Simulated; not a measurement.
# InGa3N4: how settings move the results

The task, for InGa3N4: test the k-point mesh on the displaced cell.

Method: DFT PBE, scalar-relativistic, plane waves, PAW.

2 further runs of the same task are left out: 1 that didn't finish, 1 set aside as unsound or not needed. Runs told in other sessions of the task aren't counted.

### 1 Starting point

Symmetry: P3m1, No. 156, trigonal system. The conventional cell has a = 3.306 Å, b = 3.306 Å, c = 10.825 Å, α = 90.00°, β = 90.00°, γ = 120.00°. Around In (site symmetry 3m) lie 4 N at 2.10 to 2.20 Å. Ga (site symmetry 3m) is surrounded by 4 N at 1.94 to 2.01 Å. Ga (site symmetry 3m) is surrounded by 4 N at 1.97 to 2.01 Å. N (site symmetry 3m) is surrounded by 1 Ga at 1.94 Å and 3 In at 2.10 Å. N (site symmetry 3m) has 4 Ga at 1.97 to 2.01 Å in its first shell of neighbours. N (site symmetry 3m) is surrounded by 3 Ga at 2.01 Å and 1 In at 2.20 Å.

Structure file:

```xyz
8
Lattice="3.3056 0.0000 0.0000 -1.6528 2.8627 0.0000 0.0000 0.0000 10.8252" Properties=species:S:1:pos:R:3 pbc="T T T"
In    0.0000    0.0000   10.8093
Ga    1.6528    0.9542    2.8090
Ga    1.6528    0.9542    7.9891
Ga    0.0000    0.0000    5.3934
N     1.6528    0.9542    0.8656
N     1.6528    0.9542    6.0184
N     0.0000    0.0000    3.4255
N     0.0000    0.0000    8.6079
```

Source of the structure: the Materials Project (structure only). It is taken as it stands there.

### 2 The base run, which the others are set against

input.yaml reads:

```yaml
crystal:
  lattice:
    - [3.3056061984, 0.0, 0.0]
    - [-1.6528030992, 2.8627389427, 0.0]
    - [0.0, 0.0, 10.825164]
  atoms:
    - { symbol: In, position: [0.0, 0.0, 0.998534] }
    - { symbol: Ga, position: [0.66666667, 0.33333333, 0.259491] }
    - { symbol: Ga, position: [0.66666667, 0.33333333, 0.738009] }
    - { symbol: Ga, position: [0.0, 0.0, 0.498224] }
    - { symbol: "N", position: [0.66666667, 0.33333333, 0.079963] }
    - { symbol: "N", position: [0.66666667, 0.33333333, 0.555965] }
    - { symbol: "N", position: [0.0, 0.0, 0.316436] }
    - { symbol: "N", position: [0.0, 0.0, 0.795179] }
basis:
  ecutwfc: 420
kpoints:
  mp_grid: { grid: [12, 12, 4] }
hamiltonian:
  xc: pbe
scf:
  occupations: { method: gaussian, width: 0.02 }
output:
  forces: true
  stress: true
  eigenvalues: true
  populations: true
  write_density: true
  write_potential: true
  elf: true
  volumetric_format: npy
```


The runs on the displaced cell use a copy made earlier, with the atoms moved and the axes strained (about 1 %) at random, so that forces and shear stress do not vanish.

### 3 K-point mesh on the displaced cell: 1×1×1

input.yaml reads:

```yaml
crystal:
  lattice:
    - [3.2456567802, 0.0187955798, 0.0212509506]
    - [-1.6065509405, 2.8635656221, -0.0148881542]
    - [0.069592387, -0.0161188984, 10.8293761134]
  atoms:
    - { symbol: In, position: [-0.0223922382, -0.0256852858, 1.0113570328] }
    - { symbol: Ga, position: [0.6968117735, 0.3579475661, 0.2682280757] }
    - { symbol: Ga, position: [0.6350924488, 0.3191336441, 0.7324510944] }
    - { symbol: Ga, position: [0.0320198467, 0.0066511381, 0.5030638746] }
    - { symbol: "N", position: [0.683485799, 0.3300759564, 0.079133307] }
    - { symbol: "N", position: [0.6556756967, 0.3240588878, 0.5502499542] }
    - { symbol: "N", position: [-0.0043146905, -0.0019832826, 0.3205899303] }
    - { symbol: "N", position: [-0.0111152116, 0.0018315818, 0.7970993964] }
basis:
  ecutwfc: 420
kpoints:
  mp_grid: { grid: [1, 1, 1] }
hamiltonian:
  xc: pbe
scf:
  occupations: { method: gaussian, width: 0.02 }
output:
  forces: true
  stress: true
  eigenvalues: true
```

On the command line:

```sh
dft run input.yaml --threads 2 --pin off --max-ram 5120MiB --backend cpu --events-out ev --progress --plain --runs-dir out
```

The log of the run:

```text
Warning: RAYON_NUM_THREADS=2 ignored (pool sized by the plan → 2); use --threads N
Engine: dft, x86_64-unknown-linux-gnu
Pseudopotentials: kind: paw
Pseudopotential: In, paw, valence charge 13, recommended cutoff 420 eV (normal), In.paw
Pseudopotential: Ga, paw, valence charge 13, recommended cutoff 420 eV (normal), Ga.paw
Pseudopotential: N, paw, valence charge 5, recommended cutoff 420 eV (normal), N.paw
Functional definition: PBE
  parameter kappa = 0.804
  parameter beta = 0.06672455060314922
  exchange = pbe_x(kappa = kappa, mu = beta*pi^2/3)
  correlation = pbe_c(beta = beta)
Crystal: 8 atoms, lattice volume = 100.972 Å³
Basis set: ecut = 420 eV, 2007 PW (Γ), exchange–correlation on 48×48×150 points (8 copies of the dense FFT grid, shifted against one another)
Bands: 44, of which v1, the nominal top of the filled ones, is band 36 counted from 1 (35 counted from 0)
Symmetry: 1 space group operations
Space group: P1 (ITA 1), of the structure as read, at distance tolerance 4.7e-5 Å
k-points: 1
Non-local potential: In, projectors of the file, l = 0: 2, l = 1: 2, l = 2: 2, l = 3: 2
Non-local potential: Ga, projectors of the file, l = 0: 2, l = 1: 2, l = 2: 3, l = 3: 1
Non-local potential: N, projectors of the file, l = 0: 2, l = 1: 2, l = 2: 1
PAW form: soft (Blöchl's): semilocal exchange-correlation on the pseudo side does not see the compensation charge
PAW one-centre angular grid: In, 590 points (default); XC on 64 Gauss nodes
PAW one-centre angular grid: Ga, 590 points (default); XC on 64 Gauss nodes
PAW one-centre angular grid: N, 110 points (default); XC on 64 Gauss nodes
Initial density: superposition of atomic densities (neutral atoms: chi_scale 0, normalization atom), corrected by the library's trained network
Initial wavefunctions: pseudopotential atomic-orbital guess
Functional: x = pbe(κ = 0.804, μ = 0.2195149727645171), c = pbe(β = 0.06672455060314922)
SCF iter   1: F=—  HF=-18458.504669 eV  |F-HF|=—  |Δ(HF+E_count)|=         —  Δρ=1.10e-1  dr2=9.31e0  ethr=1.77e-3  ⟨swp⟩=6.0  Hψ=161  notcnv=0
preconditioner: auto → Resta (q_TF=auto, 2.579 Å⁻¹)  ε∞=5.3  [insulator: Δε(μ)=0.593 eV  Ē_g=15.095 eV  σ=0.020 eV  W_gap=1.00  n_scr=38 (ndim 8)  ℏωp=31.4 eV  f_vac=0.011  D(μ)=0.00/eV (n_scr^D=0)  ε∞_Penn≈5.3]
SCF iter   2: F=—  HF=-18456.073431 eV  |F-HF|=—  |Δ(HF+E_count)|=    2.43e0  Δρ=9.30e-2  dr2=2.14e1  ethr=1.77e-3  ⟨swp⟩=3.0  Hψ=96  notcnv=0  defer=4
SCF iter   3: F=—  HF=-18458.364349 eV  |F-HF|=—  |Δ(HF+E_count)|=    2.29e0  Δρ=1.13e-1  dr2=4.23e1  ethr=1.77e-3  ⟨swp⟩=3.0  Hψ=94  notcnv=0  defer=3
SCF iter   4: F=—  HF=-18456.238679 eV  |F-HF|=—  |Δ(HF+E_count)|=    2.13e0  Δρ=5.15e-2  dr2=2.63e0  ethr=1.77e-3  ⟨swp⟩=2.0  Hψ=64  notcnv=0  defer=4
SCF iter   5: F=—  HF=-18456.141485 eV  |F-HF|=—  |Δ(HF+E_count)|=   9.72e-2  Δρ=8.33e-2  dr2=1.94e1  ethr=1.77e-3  ⟨swp⟩=3.0  Hψ=65  notcnv=0  defer=3  recentre
SCF iter   6: F=—  HF=-18455.901211 eV  |F-HF|=—  |Δ(HF+E_count)|=   2.40e-1  Δρ=3.08e-2  dr2=6.40e-1  ethr=1.77e-3  ⟨swp⟩=2.0  Hψ=44  notcnv=0  defer=3
SCF iter   7: F=—  HF=-18456.021712 eV  |F-HF|=—  |Δ(HF+E_count)|=   1.21e-1  Δρ=8.10e-2  dr2=1.65e1  ethr=8.88e-4  ⟨swp⟩=2.0  Hψ=57  notcnv=0  defer=3  recentre
SCF iter   8: F=—  HF=-18455.954704 eV  |F-HF|=—  |Δ(HF+E_count)|=   6.70e-2  Δρ=2.62e-2  dr2=7.29e-1  ethr=8.88e-4  ⟨swp⟩=2.0  Hψ=49  notcnv=0  defer=3
SCF iter   9: F=—  HF=-18455.895781 eV  |F-HF|=—  |Δ(HF+E_count)|=   5.89e-2  Δρ=1.89e-2  dr2=4.19e-1  ethr=8.88e-4  ⟨swp⟩=1.0  Hψ=52  notcnv=0  defer=3
SCF iter  10: F=—  HF=-18455.915964 eV  |F-HF|=—  |Δ(HF+E_count)|=   2.02e-2  Δρ=6.62e-2  dr2=9.68e0  ethr=5.82e-4  ⟨swp⟩=2.0  Hψ=44  notcnv=0  defer=3  recentre
SCF iter  11: F=—  HF=-18455.873251 eV  |F-HF|=—  |Δ(HF+E_count)|=   4.27e-2  Δρ=1.46e-2  dr2=2.00e-1  ethr=5.82e-4  ⟨swp⟩=1.0  Hψ=41  notcnv=0  defer=3
SCF iter  12: F=—  HF=-18455.889994 eV  |F-HF|=—  |Δ(HF+E_count)|=   1.67e-2  Δρ=1.57e-2  dr2=3.68e-1  ethr=2.77e-4  ⟨swp⟩=2.0  Hψ=53  notcnv=0  defer=3
SCF iter  13: F=—  HF=-18455.885660 eV  |F-HF|=—  |Δ(HF+E_count)|=   4.33e-3  Δρ=2.59e-2  dr2=6.07e-1  ethr=2.77e-4  ⟨swp⟩=2.0  Hψ=43  notcnv=0  defer=3
SCF iter  14: F=—  HF=-18455.870967 eV  |F-HF|=—  |Δ(HF+E_count)|=   1.47e-2  Δρ=1.84e-2  dr2=2.07e-1  ethr=2.77e-4  ⟨swp⟩=2.0  Hψ=43  notcnv=0  defer=3
SCF iter  15: F=—  HF=-18455.864631 eV  |F-HF|=—  |Δ(HF+E_count)|=   6.34e-3  Δρ=8.10e-3  dr2=1.13e-1  ethr=2.77e-4  ⟨swp⟩=1.0  Hψ=41  notcnv=0  defer=3
SCF iter  16: F=—  HF=-18455.864059 eV  |F-HF|=—  |Δ(HF+E_count)|=   5.72e-4  Δρ=1.24e-2  dr2=1.83e-1  ethr=1.58e-4  ⟨swp⟩=1.0  Hψ=41  notcnv=0  defer=3
SCF iter  17: F=—  HF=-18455.865308 eV  |F-HF|=—  |Δ(HF+E_count)|=   1.25e-3  Δρ=1.00e-2  dr2=1.49e-1  ethr=1.58e-4  ⟨swp⟩=1.0  Hψ=41  notcnv=0  defer=3
SCF iter  18: F=—  HF=-18455.862965 eV  |F-HF|=—  |Δ(HF+E_count)|=   2.34e-3  Δρ=7.14e-3  dr2=7.03e-2  ethr=1.58e-4  ⟨swp⟩=1.0  Hψ=52  notcnv=0  defer=3
SCF iter  19: F=—  HF=-18455.861457 eV  |F-HF|=—  |Δ(HF+E_count)|=   1.51e-3  Δρ=2.77e-3  dr2=1.12e-2  ethr=9.77e-5  ⟨swp⟩=1.0  Hψ=41  notcnv=0  defer=3
SCF iter  20: F=—  HF=-18455.861427 eV  |F-HF|=—  |Δ(HF+E_count)|=   3.05e-5  Δρ=3.39e-3  dr2=1.79e-2  ethr=1.56e-5  ⟨swp⟩=1.0  Hψ=41  notcnv=0
automatic band count: iteration 20 solves 41 bands in place of 44: the levels show a gap, and the empty bands left out lie too high to hold charge; the band table lists the bands solved (type scf.n_extra_bands for more)
SCF iter  21: F=—  HF=-18455.861160 eV  |F-HF|=—  |Δ(HF+E_count)|=   2.67e-4  Δρ=1.95e-3  dr2=3.48e-3  ethr=1.56e-5  ⟨swp⟩=1.0  Hψ=41  notcnv=0
SCF iter  22: F=—  HF=-18455.861089 eV  |F-HF|=—  |Δ(HF+E_count)|=   7.03e-5  Δρ=5.38e-4  dr2=5.96e-4  ethr=4.83e-6  ⟨swp⟩=1.0  Hψ=41  notcnv=0
SCF iter  23: F=—  HF=-18455.861081 eV  |F-HF|=—  |Δ(HF+E_count)|=   8.14e-6  Δρ=2.39e-4  dr2=1.08e-4  ethr=8.27e-7  ⟨swp⟩=1.0  Hψ=41  notcnv=0
SCF iter  24: F=—  HF=-18455.861084 eV  |F-HF|=—  |Δ(HF+E_count)|=   2.29e-6  Δρ=1.33e-4  dr2=9.68e-6  ethr=1.51e-7  ⟨swp⟩=1.0  Hψ=41  notcnv=0
SCF iter  25: F=—  HF=-18455.861059 eV  |F-HF|=—  |Δ(HF+E_count)|=   2.42e-5  Δρ=5.49e-5  dr2=4.46e-6  ethr=1.34e-8  ⟨swp⟩=1.0  Hψ=41  notcnv=0
SCF iter  26: F=—  HF=-18455.861059 eV  |F-HF|=—  |Δ(HF+E_count)|=   5.54e-8  Δρ=1.21e-5  dr2=2.71e-7  ethr=6.19e-9  ⟨swp⟩=1.0  Hψ=41  notcnv=0
SCF iter  27: F=-18455.861059 eV  HF=-18455.861059 eV  |F-HF|=3.18e-8  |Δ(HF+E_count)|=   4.95e-9  Δρ=5.59e-6  dr2=4.51e-8  ethr=1.39e-10  ⟨swp⟩=3.0  Hψ=148  notcnv=0
SCF 1 converged in 27 iterations: F = -18455.861059 eV  dr2 = 4.51e-8
SCF converged after 27 iterations
Free energy (F): -18455.861059 eV
Harris-Foulkes:  -18455.861059 eV  (|F-HF|=3.18e-8)
Internal energy: -18455.847344 eV  (E = F + TS)
E sigma→0 (E₀):  -18455.854201 eV
Entropy (-TS):   -0.013716 eV (-1.714 meV/atom)
Fermi energy:    11.134694 eV
--- Per-component energies (eV) ---
  E_band       = 18.806082
  E_kinetic    = 1161.759274
  E_local      = -7461.617376  (includes V_loc(G=0)·N_el)
  E_nonlocal   = 1856.501793
  E_hartree    = 3358.592498
  E_xc         = -655.499978
  E_vxc        = -570.826341  (∫ρ·V_xc dr)
  E_paw        = -10674.835101  (= ΣΔE_a)
  E_vpaw       = -1684.197442  (= ΣTr[D̂ρ^β])
  E_aug_tail   = 0.000149  (compensation charges beyond the density's cutoff)
  E_ewald      = -6040.748603
  E_smearing   = -0.013716  (= −TS)
  E_closure    = 0.000000  (closes the sum)
  Σ components = -18455.861059   (vs F -18455.861059, Δ=0.00e0)
--- Forces (eV/Å), atoms counted from 1 ---
  atom   1  In     1.00275731    -0.30415089    -5.88421716
  atom   2  Ga    -0.24516690    -0.31762122    -2.13843344
  atom   3  Ga     0.10889023     0.39173750     0.27196617
  atom   4  Ga    -1.15663016    -0.81339577    -1.90788307
  atom   5  N     -0.99414030     0.26501051     6.56961464
  atom   6  N      1.04817721     0.73668815     1.38078187
  atom   7  N      0.30622457     0.29740880     1.64807229
  atom   8  N     -0.07001929    -0.25570026     0.06013412
  max |Σ_I F_I| component: 9.27e-5 eV/Å
--- Stress (GPa, compression-positive) ---
       34.660518      -0.745328      -0.678970
       -0.745328      43.382994       1.009386
       -0.678972       1.009387      24.113912
  P = ⅓ Tr σ = 34.0525 GPa (340.525 kbar)
--- Band table (eV) ---
  k-point 0: bands = ["-5.5430", "-5.3112", "-5.2624", "-4.6369", "-4.5040", "-4.4702", "-4.4108", "-4.3887", "-4.3547", "-4.3071", "-4.2822", "-4.2615", "-4.2359", "-4.2230", "-4.2100", "-4.1317", "-4.1068", "-4.0610", "-4.0085", "-3.5445", "-3.5409", "-3.4549", "-3.1978", "-1.7355", "3.3891", "6.3136", "6.6719", "9.1882", "9.4899", "10.0940", "10.3351", "10.6030", "10.6409", "10.6546", "11.0806", "11.1206", "11.1488", "13.2202", "13.6297", "13.9226", "17.0976"]
```

It took 2.7 s on 2 threads of Intel Xeon at 2.50GHz (Skylake/Cascade Lake), shared host; peak memory 0.34 GiB.

Read-out: -2306.9818 eV/atom at zero smearing, pressure 34.05 GPa, largest force 6.650 eV/Å and a gap of 0.03 eV on the mesh.

### 4 K-point mesh on the displaced cell: 2×2×1

Edit input.yaml of step 3 so:

```diff
@@ -17,3 +17,3 @@
 kpoints:
-  mp_grid: { grid: [1, 1, 1] }
+  mp_grid: { grid: [2, 2, 1] }
 hamiltonian:
```

On the command line:

```sh
dft run input.yaml --threads 2 --pin off --max-ram 5120MiB --backend cpu --events-out ev --progress --plain --runs-dir out
```

The log of the run:

```text
Warning: RAYON_NUM_THREADS=2 ignored (pool sized by the plan → 2); use --threads N
[... 10 set-up lines as earlier in the session ...]
Crystal: 8 atoms, lattice volume = 100.972 Å³
Basis set: ecut = 420 eV, 2007 PW (Γ), exchange–correlation on 48×48×150 points (8 copies of the dense FFT grid, shifted against one another)
Bands: 44, of which v1, the nominal top of the filled ones, is band 36 counted from 1 (35 counted from 0)
[... 2 set-up lines as earlier in the session ...]
k-points: 4
[... 10 set-up lines as earlier in the session ...]
SCF iter   1: F=—  HF=-18481.212049 eV  |F-HF|=—  |Δ(HF+E_count)|=         —  Δρ=2.08e-2  dr2=3.76e-1  ethr=1.77e-3  ⟨swp⟩=6.2  Hψ=666  notcnv=0
preconditioner: auto → Resta (q_TF=auto, 2.579 Å⁻¹)  ε∞=5.1  [insulator: Δε(μ)=0.593 eV  Ē_g=15.540 eV  σ=0.020 eV  W_gap=1.00  n_scr=38 (ndim 8)  ℏωp=31.4 eV  f_vac=0.011  D(μ)=0.00/eV (n_scr^D=0)  ε∞_Penn≈5.1]
SCF iter   2: F=—  HF=-18481.118507 eV  |F-HF|=—  |Δ(HF+E_count)|=   9.35e-2  Δρ=8.76e-3  dr2=3.63e-2  ethr=5.22e-4  ⟨swp⟩=2.0  Hψ=258  notcnv=0  defer=14
SCF iter   3: F=—  HF=-18481.117137 eV  |F-HF|=—  |Δ(HF+E_count)|=   1.37e-3  Δρ=3.80e-3  dr2=8.50e-3  ethr=5.04e-5  ⟨swp⟩=2.8  Hψ=270  notcnv=0  defer=2
automatic band count: iteration 3 solves 41 bands in place of 44: the levels show a gap, and the empty bands left out lie too high to hold charge; the band table lists the bands solved (type scf.n_extra_bands for more)
SCF iter   4: F=—  HF=-18481.119402 eV  |F-HF|=—  |Δ(HF+E_count)|=   2.26e-3  Δρ=1.00e-3  dr2=9.33e-4  ethr=1.18e-5  ⟨swp⟩=2.0  Hψ=306  notcnv=0  defer=2
SCF iter   5: F=—  HF=-18481.119280 eV  |F-HF|=—  |Δ(HF+E_count)|=   1.21e-4  Δρ=4.56e-4  dr2=1.82e-4  ethr=1.30e-6  ⟨swp⟩=2.0  Hψ=314  notcnv=0  defer=2
SCF iter   6: F=—  HF=-18481.119481 eV  |F-HF|=—  |Δ(HF+E_count)|=   2.00e-4  Δρ=1.09e-4  dr2=1.37e-5  ethr=2.53e-7  ⟨swp⟩=2.0  Hψ=267  notcnv=0  defer=2
SCF iter   7: F=—  HF=-18481.119465 eV  |F-HF|=—  |Δ(HF+E_count)|=   1.56e-5  Δρ=6.52e-5  dr2=4.43e-6  ethr=1.90e-8  ⟨swp⟩=2.0  Hψ=297  notcnv=0  defer=2
SCF iter   8: F=—  HF=-18481.119465 eV  |F-HF|=—  |Δ(HF+E_count)|=   6.82e-8  Δρ=1.55e-5  dr2=2.04e-7  ethr=6.15e-9  ⟨swp⟩=2.0  Hψ=294  notcnv=0  defer=2
SCF iter   9: F=-18481.119465 eV  HF=-18481.119465 eV  |F-HF|=7.82e-10  |Δ(HF+E_count)|=   2.26e-7  Δρ=4.62e-6  dr2=2.25e-8  ethr=1.39e-10  ⟨swp⟩=7.8  Hψ=695  notcnv=0
SCF 1 converged in 9 iterations: F = -18481.119465 eV  dr2 = 2.25e-8
SCF converged after 9 iterations
Free energy (F): -18481.119465 eV
Harris-Foulkes:  -18481.119465 eV  (|F-HF|=7.82e-10)
Internal energy: -18481.119465 eV  (E = F + TS)
E sigma→0 (E₀):  -18481.119465 eV
Fermi energy:    10.350673 eV
--- Per-component energies (eV) ---
  E_band       = -26.547544
  E_kinetic    = 1122.188188
  E_local      = -7418.011145  (includes V_loc(G=0)·N_el)
  E_nonlocal   = 1840.166579
  E_hartree    = 3326.453213
  E_xc         = -658.912326
  E_vxc        = -574.778696  (∫ρ·V_xc dr)
  E_paw        = -10652.255470  (= ΣΔE_a)
  E_vpaw       = -1649.019251  (= ΣTr[D̂ρ^β])
  E_aug_tail   = 0.000098  (compensation charges beyond the density's cutoff)
  E_ewald      = -6040.748603
  E_smearing   = -0.000000  (= −TS)
  E_closure    = -0.000000  (closes the sum)
  Σ components = -18481.119465   (vs F -18481.119465, Δ=0.00e0)
--- Forces (eV/Å), atoms counted from 1 ---
  atom   1  In     1.66612509     0.50489293    -2.57119089
  atom   2  Ga    -0.58621884    -0.81943464    -1.25059544
  atom   3  Ga     0.53449666     0.45623464     1.39153264
  atom   4  Ga    -1.69308135    -0.90068892    -0.96211288
  atom   5  N     -1.68215303    -0.29688656     2.56213285
  atom   6  N      1.42188917     0.88072895     0.82030032
  atom   7  N      0.70636146     0.63420843     0.35200633
  atom   8  N     -0.36743402    -0.45904974    -0.34189767
  max |Σ_I F_I| component: 1.75e-4 eV/Å
--- Stress (GPa, compression-positive) ---
       13.485093      -2.983618      -1.487892
       -2.983618      10.458833       0.448361
       -1.487893       0.448361      -6.240859
  P = ⅓ Tr σ = 5.9010 GPa (59.010 kbar)
--- Band table (eV) ---
  k-point 0: bands = ["-6.2935", "-5.8482", "-5.6444", "-4.8340", "-4.4502", "-4.4237", "-4.3346", "-4.3010", "-4.2658", "-4.2057", "-4.1897", "-4.1064", "-4.0968", "-3.9008", "-3.8963", "-3.8793", "-3.7979", "-3.7360", "-3.7257", "-3.6803", "-3.3716", "-3.3355", "-3.3071", "-2.2051", "3.0348", "5.7367", "6.0872", "8.0679", "8.3606", "8.8928", "9.1435", "9.5675", "9.6445", "9.6730", "10.0081", "10.0986", "10.6027", "12.7932", "13.0530", "13.4302", "16.7250"]
  k-point 1: bands = ["-5.7683", "-5.7041", "-5.5073", "-4.7185", "-4.3698", "-4.3413", "-4.3006", "-4.2209", "-4.1868", "-4.1372", "-4.1136", "-4.0415", "-3.9230", "-3.8302", "-3.8048", "-3.6902", "-3.6783", "-3.5188", "-3.3990", "-3.2188", "-2.7813", "-2.4099", "-1.8305", "-1.2528", "2.7722", "3.0990", "3.7990", "4.5577", "5.7541", "6.8479", "7.4913", "7.7139", "7.8931", "8.2204", "8.3662", "8.9496", "13.4674", "13.6195", "14.4790", "14.6095", "15.0534"]
  k-point 2: bands = ["-5.7695", "-5.7066", "-5.5539", "-4.7031", "-4.3850", "-4.3270", "-4.3053", "-4.1965", "-4.1884", "-4.1368", "-4.1314", "-4.0547", "-3.9101", "-3.8313", "-3.8067", "-3.6734", "-3.6518", "-3.6189", "-3.3937", "-3.2108", "-2.6848", "-2.3898", "-1.7832", "-1.2242", "2.6358", "3.3528", "3.8901", "4.6621", "5.8605", "6.7395", "7.5391", "7.6045", "7.7530", "8.2450", "8.3238", "8.9023", "13.3850", "13.6977", "14.2176", "14.5269", "15.0679"]
  k-point 3: bands = ["-5.7775", "-5.7139", "-5.5111", "-4.7146", "-4.3714", "-4.3404", "-4.2938", "-4.2171", "-4.1966", "-4.1321", "-4.1192", "-4.0397", "-3.9184", "-3.8353", "-3.8081", "-3.6760", "-3.6707", "-3.5165", "-3.3934", "-3.2074", "-2.6574", "-2.3450", "-1.7277", "-1.1704", "2.9813", "3.1892", "3.9634", "4.5286", "5.8528", "6.5567", "7.4083", "7.7289", "7.7897", "8.1279", "8.2883", "8.7687", "13.2413", "13.3230", "14.0504", "14.3218", "15.4172"]
```

Run time: 2.1 s. Hardware: 2 threads of Intel Xeon at 2.50GHz (Skylake/Cascade Lake), shared host; peak memory 0.39 GiB.

Result: -2310.1399 eV/atom at zero smearing, pressure 5.90 GPa, largest force 3.105 eV/Å and a gap of 0.50 eV on the mesh.

[end of part 1 of 2]
